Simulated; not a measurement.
**HgTe (P3_221): cell relaxations under several functionals in Python**

Wanted for HgTe (P3_221): cell relaxations under several functionals.

All numbers are computed with an electronic-structure code through its Python package. The levels of theory stand in the script.

### Step 1. The structure

The structure is trigonal, space group P3_221 (No. 154). Conventional cell: a = 4.663 Å, b = 4.663 Å, c = 10.408 Å, α = 90.00°, β = 90.00°, γ = 120.00°. Hg (site symmetry 2) is surrounded by 2 Te at 2.72 Å. Te (site symmetry 2) is surrounded by 2 Hg at 2.72 Å.

No structure file is read: the coordinates are typed or built in the script.

### Step 2. Script

Contents of lattice_hgte.py:

```python
"""Relaxed cell of HgTe under several functionals."""

import warnings

import dft as az
import numpy as np

def edges_and_angles(cell):
    cell = np.asarray(cell)
    a, b, c = np.linalg.norm(cell, axis=1)
    cosines = cell[1] @ cell[2] / (b * c), cell[0] @ cell[2] / (a * c), cell[0] @ cell[1] / (a * b)
    return (a, b, c, *np.degrees(np.arccos(cosines)))

warnings.simplefilter("ignore", az.DeckWarning)

lattice = az.Lattice.of(
    (4.662926, 0.0, 0.0),
    (-2.331463, 4.038212, 0.0),
    (0.0, 0.0, 10.408003),
)
sites = [
    ("Hg", (0.688319, 0.688319, 0.0)),
    ("Hg", (0.311681, 0.0, 2 / 3)),
    ("Hg", (0.0, 0.311681, 1 / 3)),
    ("Te", (0.513717, 0.513717, 0.5)),
    ("Te", (0.486283, 0.0, 1 / 6)),
    ("Te", (0.0, 0.486283, 5 / 6)),
]
cell = az.Crystal(lattice=lattice)
for symbol, position in sites:
    cell = cell.atom(symbol, position)

model = (
    cell.calculation()
    .kpoints(6, 6, 2)
    .occupations("fixed")
    .relax(cell=True, force_tolerance=0.005, max_steps=40)
)

levels = [("pbesol", "none"), ("pbesol", "d3bj"), ("blyp", "d3bj")]
print("level            a       b       c    alpha   beta  gamma  V/atom  steps")
for name, dispersion in levels:
    seen = []
    run = model.functional(name, dispersion=dispersion).session().plan()
    result = run.execute(on_event=lambda e: seen.append(e) if e["event"] == "relax_step" else None)
    cell = result.lattice.cell_ang
    label = name if dispersion == "none" else f"{name}+{dispersion}"
    print("{:13s} {:7.4f} {:7.4f} {:7.4f} {:6.2f} {:6.2f} {:6.2f}".format(label, *edges_and_angles(cell)), f"{abs(np.linalg.det(cell)) / len(result.lattice.sites):7.3f} {len(seen):5d}")
```

### Step 3. What the engine is handed

The engine receives this input (first run):

```yaml
crystal:
  lattice:
    - [4.662926, 0.0, 0.0]
    - [-2.331463, 4.038212, 0.0]
    - [0.0, 0.0, 10.408003]
  atoms:
    - { symbol: Hg, position: [0.688319, 0.688319, 0.0] }
    - { symbol: Hg, position: [0.311681, 0.0, 0.6666666666666666] }
    - { symbol: Hg, position: [0.0, 0.311681, 0.3333333333333333] }
    - { symbol: Te, position: [0.513717, 0.513717, 0.5] }
    - { symbol: Te, position: [0.486283, 0.0, 0.16666666666666666] }
    - { symbol: Te, position: [0.0, 0.486283, 0.8333333333333334] }
kpoints:
  mp_grid:
    grid: [6, 6, 2]
hamiltonian:
  xc: pbesol
  dispersion: none
scf:
  occupations:
    method: fixed
relax:
  f_tol: 0.005
  max_steps: 40
  cell: {}
```

### Step 4. The run

Run with:

```bash
$ python lattice_hgte.py
```

What it wrote:

```text
level            a       b       c    alpha   beta  gamma  V/atom  steps
pbesol         4.5086  4.5086 10.1764  90.00  90.00 120.00  29.858     7
pbesol+d3bj    4.3885  4.3885 10.0348  90.00  90.00 120.00  27.895     6
blyp+d3bj      4.5040  4.5040 10.4026  90.00  90.00 120.00  30.459     6
```

Wall time 3.8 min (1 thread of Arm Neoverse V1, shared host); peak memory 0.46 GiB.

### Step 5. Inputs of later runs

The engine's inputs for the other runs:

Run 2, against run 1:

```diff
@@ -18 +18 @@
-  dispersion: none
+  dispersion: d3bj
```

Run 3, against run 1:

```diff
@@ -17,2 +17,2 @@
-  xc: pbesol
-  dispersion: none
+  xc: blyp
+  dispersion: d3bj
```

### Step 6. The runs side by side

One row for each of the 3 runs:

| run | functional | dispersion | energy (eV/atom) | final volume (Å³/atom) | pressure (GPa) | gap on the mesh (eV) | SCF cycles in all | CPU time (s) |
| --- | --- | --- | --- | --- | --- | --- | --- | --- |
| 1 | pbesol | none | -10284.8653 | 29.86 | 0.01 | 0.39 | 40 | 82 |
| 2 | pbesol | d3bj | -10285.2749 | 27.90 | -0.02 | 0.21 | 34 | 74 |
| 3 | blyp | d3bj | -10420.0281 | 30.46 | -0.01 | 0.36 | 33 | 69 |

Totals hang on method, basis and potentials, so only like runs compare.

### Step 7. The relaxation of run 1, step by step

Relaxation path:

| step | energy from step 1 (eV/cell) | largest force component (eV/Å) | pressure (GPa) | volume (Å³) |
| --- | --- | --- | --- | --- |
| 1 | 0.0000 | 0.0308 | -1.65 | 195.98 |
| 2 | -0.0646 | 0.1599 | 1.51 | 175.61 |
| 3 | -0.0952 | 0.0835 | 0.01 | 181.58 |
| 4 | -0.1070 | 0.0516 | 0.15 | 179.90 |
| 5 | -0.1133 | 0.0126 | 0.08 | 178.48 |
| 6 | -0.1136 | 0.0022 | 0.02 | 179.15 |
| 7 | -0.1102 | 0.0021 | 0.01 | 179.15 |

Step 1 is the start. Step 7 repeats the geometry before it on a plane-wave basis chosen anew for that cell, so its energy need not be comparable with the rows above.

|  | before | after | change |
| --- | --- | --- | --- |
| a (Å) | 4.663 | 4.509 | -3.3 % |
| b (Å) | 4.663 | 4.509 | -3.3 % |
| c (Å) | 10.408 | 10.176 | -2.2 % |
| volume (Å³/atom) | 32.66 | 29.86 | -8.6 % |
| shortest distance (Å) | 2.716 | 2.734 | +0.7 % |
| space group (0.01 Å) | P3_221 | P3_221 | same |

The run keeps the 6 symmetry operations of the start, so it could not have lowered the symmetry.

### Step 8. How the relaxation of run 3 went

Step by step:

```csv
step,E - E(step 1) (eV/cell),largest force component (eV/Å),pressure (GPa),volume (Å³)
1,0.0000,0.3417,-0.42,195.98
2,-0.0892,0.1412,0.39,180.25
3,-0.1136,0.0730,-0.37,183.92
4,-0.1169,0.0573,0.41,181.28
5,-0.1194,0.0036,-0.01,182.75
6,-0.1162,0.0038,-0.01,182.75
```

Step 1 is the start. Step 6 repeats the geometry before it on a plane-wave basis chosen anew for that cell, so its energy need not be comparable with the rows above.

|  | before | after | change |
| --- | --- | --- | --- |
| a (Å) | 4.663 | 4.504 | -3.4 % |
| b (Å) | 4.663 | 4.504 | -3.4 % |
| c (Å) | 10.408 | 10.403 | -0.1 % |
| volume (Å³/atom) | 32.66 | 30.46 | -6.7 % |
| shortest distance (Å) | 2.716 | 2.772 | +2.0 % |
| space group (0.01 Å) | P3_221 | P3_221 | same |

The run keeps the 6 symmetry operations of the start, so it could not have lowered the symmetry.

### Step 9. What came out

```
       quantity                                             value
  runs compared                                                 3
 relaxed volume  27.90 (pbesol d3bj) to 30.46 Å³/atom (blyp d3bj)
gap on the mesh                   0.21 (run 2) to 0.39 eV (run 1)
```

In words: From smallest to largest: PBEsol+D3BJ (27.90 Å³ an atom, -14.6 % against the start), PBEsol (29.86 Å³ an atom, -8.6 % against the start) and BLYP+D3BJ (30.46 Å³ an atom, -6.7 % against the start). The spread is 9.2 % in volume. In run 1, over 5 moves the cell shrank by 8.6 % in volume, and the space group stayed P3_221. In run 3, the volume shrank by 6.7 % over 4 moves, and the space group stayed P3_221. Spin-orbit coupling, which matters for elements this heavy, is left out. The structure comes from a database of computed cells and needn't be a stable or known phase.
